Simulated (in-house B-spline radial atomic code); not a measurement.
# Po⁷¹⁺: excited configurations

Aim: the energies of several excited configurations of Po⁷¹⁺ above a reference configuration, each from its own self-consistent run.

Method: Dirac-Hartree-Fock, average of configuration, Fermi nucleus, basis-set limit. Code: in-house B-spline radial atomic code version 1.

**1. The atom as given**

| Property | Result |
| --- | --- |
| element | polonium (Z = 84) |
| charge | +71 |
| electrons | 13 |
| configuration | [Ne] 3s2 3p1 |
| Hamiltonian | Dirac-Coulomb |
| nucleus | Fermi, rms radius 5.563 fm |

The outer shells:

[Ne] 3s2 3p1
```
[Ne] core
3s [↑↓]
3p [↑ ][  ][  ]
```

The boxes draw the filling by Hund's rule, which heavy ions in jj coupling don't follow; these runs average over all states of the configuration.

Settings of the run:

```ini
Z = 84
electrons = 13.0
configuration = [Ne] 3s2 3p1
hamiltonian = dirac
method = hf
spin_polarised = False
nucleus = fermi
rms_radius = 5.5628
mass_number = 209
atomic_mass = 208.982430361
speed_of_light = 137.035999084
```

From the earlier run of the reference: total energy -15756.186717 hartree. Levels, eight at most:

```csv
orbital,occupation,energy (eV),<r> (bohr)
1s1/2,2,-100269.9,0.01553
2s1/2,2,-23254.2,0.06376
2p1/2,2,-22634.6,0.05224
2p3/2,4,-20105.7,0.06102
3s1/2,2,-9427.17,0.1554
3p1/2,0.333333,-9237.05,0.1452
3p3/2,0.666667,-8556.76,0.1581
```

**2. Run with [Ne] 3s1 3p1 6d1**

Settings of the run:

```ini
Z = 84
electrons = 13.0
configuration = [Ne] 3s1 3p1 6d1
hamiltonian = dirac
method = hf
spin_polarised = False
nucleus = fermi
rms_radius = 5.5628
mass_number = 209
atomic_mass = 208.982430361
speed_of_light = 137.035999084
```

**3. [Ne] 3s2 4f1**

Changes to the settings of step 2:

```diff
@@ -2,3 +2,3 @@
 electrons = 13.0
-configuration = [Ne] 3s1 3p1 6d1
+configuration = [Ne] 3s2 4f1
 hamiltonian = dirac
```

**4. Configuration [Ne] 3s1 3p1 7s1**

Changes to the settings of step 3:

```diff
@@ -2,3 +2,3 @@
 electrons = 13.0
-configuration = [Ne] 3s2 4f1
+configuration = [Ne] 3s1 3p1 7s1
 hamiltonian = dirac
```

**5. [He] 2s2 2p5 3s2 3p1 5f1**

Changes to the settings of step 4:

```diff
@@ -2,3 +2,3 @@
 electrons = 13.0
-configuration = [Ne] 3s1 3p1 7s1
+configuration = [He] 2s2 2p5 3s2 3p1 5f1
 hamiltonian = dirac
```

**6. [Ne] 3s2 5d1**

Changes to the settings of step 5:

```diff
@@ -2,3 +2,3 @@
 electrons = 13.0
-configuration = [He] 2s2 2p5 3s2 3p1 5f1
+configuration = [Ne] 3s2 5d1
 hamiltonian = dirac
```

Before running: How far above the reference does each configuration lie (order and size, in eV)?

The runs gave:

| net move | configuration | energy above the reference (eV) | with Breit, QED, recoil (eV) | largest <r> (bohr) |
| --- | --- | --- | --- | --- |
| 3p → 4f | [Ne] 3s2 4f1 | 4319.07 | 4306.90 | 0.246 |
| 3p → 5d | [Ne] 3s2 5d1 | 5874.02 | 5862.59 | 0.465 |
| 3s → 6d | [Ne] 3s1 3p1 6d1 | 7414.81 | 7396.87 | 0.690 |
| 3s → 7s | [Ne] 3s1 3p1 7s1 | 7865.04 | 7847.78 | 0.939 |
| 2p → 5f | [He] 2s2 2p5 3s2 3p1 5f1 | 18080.8 | 18031.6 | 0.430 |

Quantum defects of the promoted electron, δ = n − ζ/√(−2ε) with ζ = 72 and ε its orbital energy in hartree:

| promotion | δ |
| --- | --- |
| 3p → 4f | 0.025 |
| 3p → 5d | 0.076 |
| 3s → 6d | 0.079 |
| 3s → 7s | 0.309 |
| 2p → 5f | 0.036 |

The lowest of them is 3p → 4f at 4319.07 eV and the highest 2p → 5f at 18080.8 eV. 1 of them lies more than 2 % above the ionisation threshold that Koopmans' theorem gives (8556.76 eV), where such states can decay by emitting an electron. Of those tabulated, the defect is largest for 7s (0.31) and least for 4f (0.03). Two partly filled shells share a symmetry and can mix in the average, which may lower the energy, for: 3s → 7s; 2p → 5f. These are averages over configurations, without correlation, not spectroscopic levels.

Cost: 6 timed runs behind this took 0.29 to 0.39 s of wall time each (median 0.37 s), on one thread (processor not recorded).
